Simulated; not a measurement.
**TiCo2: altered inputs and their outcomes**

This session on TiCo2 sets out to alter the input in ways that users do by mistake, and trace each outcome to its cause.

Method: DFT PBE, scalar-relativistic, plane waves, PAW.

4 further runs of the same task are left out: 1 for a broken database entry, 2 that didn't finish, 1 set aside as unsound or not needed.

**1. Starting point**

It takes space group Fd-3m (No. 227, cubic). The conventional cell has a = 6.704 Å, b = 6.704 Å, c = 6.704 Å, α = 90.00°, β = 90.00°, γ = 90.00°. Ti (site symmetry -43m) has 12 Co at 2.78 Å and 4 Ti at 2.90 Å as nearest neighbours. Co (site symmetry -3m) has 6 Co at 2.37 Å as nearest neighbours.

As a file:

```
CELL_PARAMETERS angstrom
0.00000 3.35200 3.35200
3.35200 0.00000 3.35200
3.35200 3.35200 0.00000
ATOMIC_POSITIONS crystal
Ti 0.50000 0.50000 0.50000
Ti 0.75000 0.75000 0.75000
Co 0.12500 0.12500 0.12500
Co 0.62500 0.12500 0.12500
Co 0.12500 0.12500 0.62500
Co 0.12500 0.62500 0.12500
```

The structure comes from the Crystallography Open Database; it is used as listed.

**2. The base input**

input.yaml reads:

```yaml
crystal:
  lattice:
    - [0.0, 3.352, 3.352]
    - [3.352, 0.0, 3.352]
    - [3.352, 3.352, 0.0]
  atoms:
    - { symbol: Ti, position: [0.5, 0.5, 0.5], spin: -0.36 }
    - { symbol: Ti, position: [0.75, 0.75, 0.75], spin: -0.36 }
    - { symbol: Co, position: [0.125, 0.125, 0.125], spin: 0.9 }
    - { symbol: Co, position: [0.625, 0.125, 0.125], spin: 0.9 }
    - { symbol: Co, position: [0.125, 0.125, 0.625], spin: 0.9 }
    - { symbol: Co, position: [0.125, 0.625, 0.125], spin: 0.9 }
basis:
  ecutwfc: 420
kpoints:
  mp_grid: { grid: [10, 10, 10] }
hamiltonian:
  xc: pbe
scf:
  occupations: { method: gaussian, width: 0.1 }
output:
  forces: true
  stress: true
  eigenvalues: true
  populations: true
magnetization:
  spin_polarized: true
```

It was run beforehand and gave: -4250.9640 eV/atom at zero smearing, pressure -3.54 GPa, largest force 0.000 eV/Å, no gap on the mesh, site moments Ti -0.32 (×2), Co +0.80 (×4) μB, in 13 SCF cycles and 53 s.


**3. Trial 1: the input is changed**

input.yaml reads:

```yaml
crystal:
  lattice:
    - [0.0, 3.352, 3.352]
    - [3.352, 0.0, 3.352]
    - [3.352, 3.352, 0.0]
  atoms:
    - { symbol: Ti, position: [0.5, 0.5, 0.5], spin: -0.35 }
    - { symbol: Ti, position: [0.75, 0.75, 0.75], spin: -0.35 }
    - { symbol: Co, position: [0.125, 0.125, 0.125], spin: 0.88 }
    - { symbol: Co, position: [0.625, 0.125, 0.125], spin: 0.88 }
    - { symbol: Co, position: [0.125, 0.125, 0.625], spin: 0.88 }
    - { symbol: Co, position: [0.125, 0.625, 0.125], spin: 0.88 }
basis:
  ecutwfc: 420
kpoints:
  mp_grid: { grid: [1, 1, 1] }
hamiltonian:
  xc: pbe
scf:
  occupations: { method: gaussian, width: 0.1 }
output:
  forces: true
  stress: true
  eigenvalues: true
  populations: true
magnetization:
  spin_polarized: true
```

Launch:

```sh
$ dft run input.yaml --threads 1 --pin off --max-ram 2560MiB --backend cpu --events-out ev --progress --plain --runs-dir out
```

The log of the run, cut to the lines that bear on the results:

```text
Warning: RAYON_NUM_THREADS=1 ignored (pool sized by the plan → 1); use --threads N
[...]
Pseudopotentials: kind: paw
Pseudopotential: Ti, paw, valence charge 12, recommended cutoff 420 eV (normal), Ti.paw
Pseudopotential: Co, paw, valence charge 17, recommended cutoff 420 eV (normal), Co.paw
Functional definition: PBE
[...]
Crystal: 6 atoms, lattice volume = 75.326 Å³
Basis set: ecut = 420 eV, 1459 PW (Γ), exchange–correlation on 64×64×64 points (8 copies of the dense FFT grid, shifted against one another)
Bands: 58, of which v1, the nominal top of the filled ones, is band 46 counted from 1 (45 counted from 0)
Symmetry: 48 space group operations
Space group: Fd-3m (ITA 227), of the structure as read, at distance tolerance 4.2e-5 Å
Magnetic group: BNS 227.128 (UNI 1630), of the structure as read, at distance tolerance 4.2e-5 Å
k-points: 1
[...]
Starting moments: Σ|m| = 4.22 μB on 6 of 6 sites
[...]
SCF iter   1: F=—  HF=-25498.870327 eV  |F-HF|=—  |Δ(HF+E_count)|=         —  Δρ=9.42e-2 (↑8.80e-2 ↓9.42e-2)  dr2=1.31e1  dr2_m=5.29e-1  M=3.990 μB ∫|m|=4.346 μB  β_m=0.30  ethr=3.10e-3  ⟨swp⟩=4.0  Hψ=324  notcnv=0
[...]
spin=Collinear: Resta preconditioning applied to the charge; magnetization (m = ρ↑ − ρ↓) channel mixes plain (no charge-response kernel on spin).
[...]
Starting moments: Σ|m| = 16 μB on 6 of 6 sites
[...]
SCF converged after 17 iterations
Magnetization: 3.7602 μB (47.8801 up, 44.1199 down)
Absolute magnetization: 4.3900 μB (∫|ρ↑−ρ↓|, with the PAW one-centre terms)
Spin contamination: 0.0499 ħ² per cell (⟨S²⟩ above its minimum at these occupations)
Per-site moments (μB) at R_I (Å): [(0.6398440806873131, 1.1464742744061027), (0.6398440806873137, 1.1464742744061027), (0.08558118335187641, 0.9777165463466391), (0.08558118335187644, 0.9777165463466391), (0.08558118335187673, 0.9777165463466391), (0.08558118335187599, 0.9777165463466391)]
Free energy (F): -25498.629588 eV
[...]
E sigma→0 (E₀):  -25498.613387 eV
Entropy (-TS):   -0.032403 eV (-5.400 meV/atom)
Fermi energy:    17.157106 eV
[...]
--- Forces (eV/Å), atoms counted from 1 ---
  atom   1  Ti     0.00000000     0.00000000    -0.00000000
  atom   2  Ti     0.00000000    -0.00000000     0.00000000
  atom   3  Co     0.00000000     0.00000000     0.00000000
  atom   4  Co     0.00000000     0.00000000     0.00000000
  atom   5  Co     0.00000000     0.00000000    -0.00000000
  atom   6  Co     0.00000000     0.00000000     0.00000000
[...]
--- Stress (GPa, compression-positive) ---
        0.151808      -0.000000       0.000000
       -0.000000       0.151808      -0.000000
        0.000000      -0.000000       0.151808
  P = ⅓ Tr σ = 0.1518 GPa (1.518 kbar)
--- Band table (eV) ---
[...]
--- Löwdin populations: 6 sites ---
  site symbol       q [e]    m [muB]
     0     Ti     12.1646     1.1758
     1     Ti     12.1646     1.1758
     2     Co     16.3535    -0.0717
     3     Co     16.3535    -0.0717
     4     Co     16.3535    -0.0717
     5     Co     16.3535    -0.0717
  spilling = 0.024530 (of n_electrons = 92.000000)
```

Wall time 9.9 s (1 thread of Arm Neoverse V1, shared host); peak memory 0.34 GiB.

What went wrong: The run ends without an error, yet its numbers are not those of the crystal and state that were meant. The fault is one k-point for a metal. One point can't sample a Fermi surface. It gives an energy at zero smearing 1.20 eV per atom above the sound run's, a pressure of 0.2 GPa against -3.5, a gap of 0.21 eV where the sound run has none and site moments Ti +0.64 (×2), Co +0.09 (×4) μB against Ti -0.32 (×2), Co +0.80 (×4). Remedy: a converged mesh.

**4. Trial 2**

input.yaml reads:

```yaml
crystal:
  lattice:
    - [0.0, 3.352, 3.352]
    - [3.352, 0.0, 3.352]
    - [3.352, 3.352, 0.0]
  atoms:
    - { symbol: Ti, position: [0.125, 0.625, 0.125], spin: -0.35 }
    - { symbol: Ti, position: [0.75, 0.75, 0.75], spin: -0.35 }
    - { symbol: Co, position: [0.125, 0.125, 0.125], spin: 0.88 }
    - { symbol: Co, position: [0.625, 0.125, 0.125], spin: 0.88 }
    - { symbol: Co, position: [0.125, 0.125, 0.625], spin: 0.88 }
    - { symbol: Co, position: [0.5, 0.5, 0.5], spin: 0.88 }
basis:
  ecutwfc: 420
kpoints:
  mp_grid: { grid: [10, 10, 10] }
hamiltonian:
  xc: pbe
scf:
  occupations: { method: gaussian, width: 0.1 }
  max_iter: 52
output:
  forces: true
  stress: true
  eigenvalues: true
  populations: true
magnetization:
  spin_polarized: true
```

Launch:

```sh
$ dft run input.yaml --threads 1 --pin off --max-ram 2560MiB --backend cpu --events-out ev --progress --plain --runs-dir out
```

The log of the run, cut to the lines that bear on the results:

```text
Warning: RAYON_NUM_THREADS=1 ignored (pool sized by the plan → 1); use --threads N
[...]
Pseudopotentials: kind: paw
Pseudopotential: Ti, paw, valence charge 12, recommended cutoff 420 eV (normal), Ti.paw
Pseudopotential: Co, paw, valence charge 17, recommended cutoff 420 eV (normal), Co.paw
Functional definition: PBE
[...]
Crystal: 6 atoms, lattice volume = 75.326 Å³
Basis set: ecut = 420 eV, 1459 PW (Γ), exchange–correlation on 64×64×64 points (8 copies of the dense FFT grid, shifted against one another)
Bands: 58, of which v1, the nominal top of the filled ones, is band 46 counted from 1 (45 counted from 0)
Symmetry: 6 space group operations
Space group: R3m (ITA 160), of the structure as read, at distance tolerance 4.2e-5 Å
Magnetic group: BNS 160.65 (UNI 1295), of the structure as read, at distance tolerance 4.2e-5 Å
k-points: 116 of 1000 (time reversal used)
[...]
Entropy (-TS):   -0.031739 eV (-5.290 meV/atom)
Fermi energy:    16.866384 eV
[...]
--- Forces (eV/Å), atoms counted from 1 ---
  atom   1  Ti    -0.18183738     0.18183738    -0.18183738
  atom   2  Ti     0.38507956    -0.38507956     0.38507956
  atom   3  Co    -0.04167980     0.16455684    -0.04167980
  atom   4  Co    -0.04167980     0.04167980    -0.16455684
  atom   5  Co    -0.16455684     0.04167980    -0.04167980
  atom   6  Co     0.04467861    -0.04467861     0.04467861
[...]
--- Stress (GPa, compression-positive) ---
       -0.023053       2.559509      -2.559509
        2.559509      -0.023053       2.559509
       -2.559509       2.559509      -0.023053
  P = ⅓ Tr σ = -0.0231 GPa (-0.231 kbar)
--- Band table (eV; the first three rows and the last of 232) ---
[...]
--- Löwdin populations: 6 sites ---
  site symbol       q [e]    m [muB]
     0     Ti     11.9840    -0.4345
     1     Ti     11.7534    -0.4868
     2     Co     16.8370     0.8363
     3     Co     16.8370     0.8363
     4     Co     16.8370     0.8363
     5     Co     16.7002     1.4319
  spilling = 0.011428 (of n_electrons = 92.000000)
```

It took 4.1 min on 1 thread of Arm Neoverse V1, shared host; peak memory 0.88 GiB.

What went wrong: The run finishes without an error. The fault is two atoms' positions swapped. Two unlike atoms sit on each other's sites. The cure is the atoms on their own sites.

**5. Trial 3: an altered input**

input.yaml reads:

```yaml
crystal:
  lattice:
    - [0.0, 3.352, 3.352]
    - [3.352, 0.0, 3.352]
    - [3.352, 3.352, 0.0]
  atoms:
    - { symbol: Ti, position: [0.5, 0.5, 0.5] }
    - { symbol: Ti, position: [0.75, 0.75, 0.75] }
    - { symbol: Co, position: [0.125, 0.125, 0.125] }
    - { symbol: Co, position: [0.625, 0.125, 0.125] }
    - { symbol: Co, position: [0.125, 0.125, 0.625] }
    - { symbol: Co, position: [0.125, 0.625, 0.125] }
basis:
  ecutwfc: 420
kpoints:
  mp_grid: { grid: [10, 10, 10] }
hamiltonian:
  xc: pbe
scf:
  occupations: { method: gaussian, width: 0.1 }
output:
  forces: true
  stress: true
  eigenvalues: true
```

Launch:

```sh
$ dft run input.yaml --threads 1 --pin off --max-ram 2560MiB --backend cpu --events-out ev --progress --plain --runs-dir out
```

The log of the run, cut to the lines that bear on the results:

```text
Warning: RAYON_NUM_THREADS=1 ignored (pool sized by the plan → 1); use --threads N
[...]
Pseudopotentials: kind: paw
Pseudopotential: Ti, paw, valence charge 12, recommended cutoff 420 eV (normal), Ti.paw
Pseudopotential: Co, paw, valence charge 17, recommended cutoff 420 eV (normal), Co.paw
Functional definition: PBE
[...]
Crystal: 6 atoms, lattice volume = 75.326 Å³
Basis set: ecut = 420 eV, 1459 PW (Γ), exchange–correlation on 64×64×64 points (8 copies of the dense FFT grid, shifted against one another)
Bands: 56, of which v1, the nominal top of the filled ones, is band 46 counted from 1 (45 counted from 0)
Symmetry: 48 space group operations
Space group: Fd-3m (ITA 227), of the structure as read, at distance tolerance 4.2e-5 Å
k-points: 47 of 1000
[...]
SCF iter   1: F=—  HF=-25505.776688 eV  |F-HF|=—  |Δ(HF+E_count)|=         —  Δρ=3.30e-3  dr2=6.05e-3  ethr=1.77e-3  ⟨swp⟩=3.5  Hψ=7467  notcnv=0
[...]
SCF iter   6: F=-25505.778685 eV  HF=-25505.778685 eV  |F-HF|=1.70e-8  |Δ(HF+E_count)|=   3.25e-7  Δρ=1.34e-5  dr2=3.77e-8  ethr=1.09e-10  ⟨swp⟩=6.4  Hψ=11426  notcnv=0
[...]
SCF converged after 6 iterations
Free energy (F): -25505.778685 eV
[...]
E sigma→0 (E₀):  -25505.755859 eV
Entropy (-TS):   -0.045651 eV (-7.609 meV/atom)
Fermi energy:    17.004429 eV
[...]
--- Forces (eV/Å), atoms counted from 1 ---
  atom   1  Ti     0.00000000    -0.00000000     0.00000000
  atom   2  Ti     0.00000000     0.00000000    -0.00000000
  atom   3  Co     0.00000000    -0.00000000    -0.00000000
  atom   4  Co     0.00000000    -0.00000000    -0.00000000
  atom   5  Co     0.00000000    -0.00000000    -0.00000000
  atom   6  Co     0.00000000    -0.00000000     0.00000000
[...]
--- Stress (GPa, compression-positive) ---
       -5.755255       0.000000       0.000000
       -0.000000      -5.755255       0.000000
        0.000000      -0.000000      -5.755255
  P = ⅓ Tr σ = -5.7553 GPa (-57.553 kbar)
--- Band table (eV; the first three rows and the last of 47) ---
[...]
```

It took 11 s on 1 thread of Arm Neoverse V1, shared host; peak memory 0.44 GiB.

What went wrong: The run ends without an error, yet its numbers are not those of the crystal and state that were meant. The fault is no spin polarisation on a magnet. Without spin the run can't find the magnetic state. It gives an energy at zero smearing 4.68 meV per atom above the sound run's, a pressure of -5.8 GPa against -3.5 and site moments none over 0.05 μB against Ti -0.32 (×2), Co +0.80 (×4). Remedy: spin polarisation with moments.

**6. Outcome**

```
quantity                                                      value
 trial 1           one k-point for a metal: converged, wrong result
 trial 2      two atoms' positions swapped: converged, wrong result
 trial 3  no spin polarisation on a magnet: converged, wrong result
```

**Reading.** Of the 3 altered inputs in this session: 3 finished with a wrong result. Those that finish are the dangerous kind: their numbers look like results, and only the log's warnings or a comparison with a sound run give them away. 
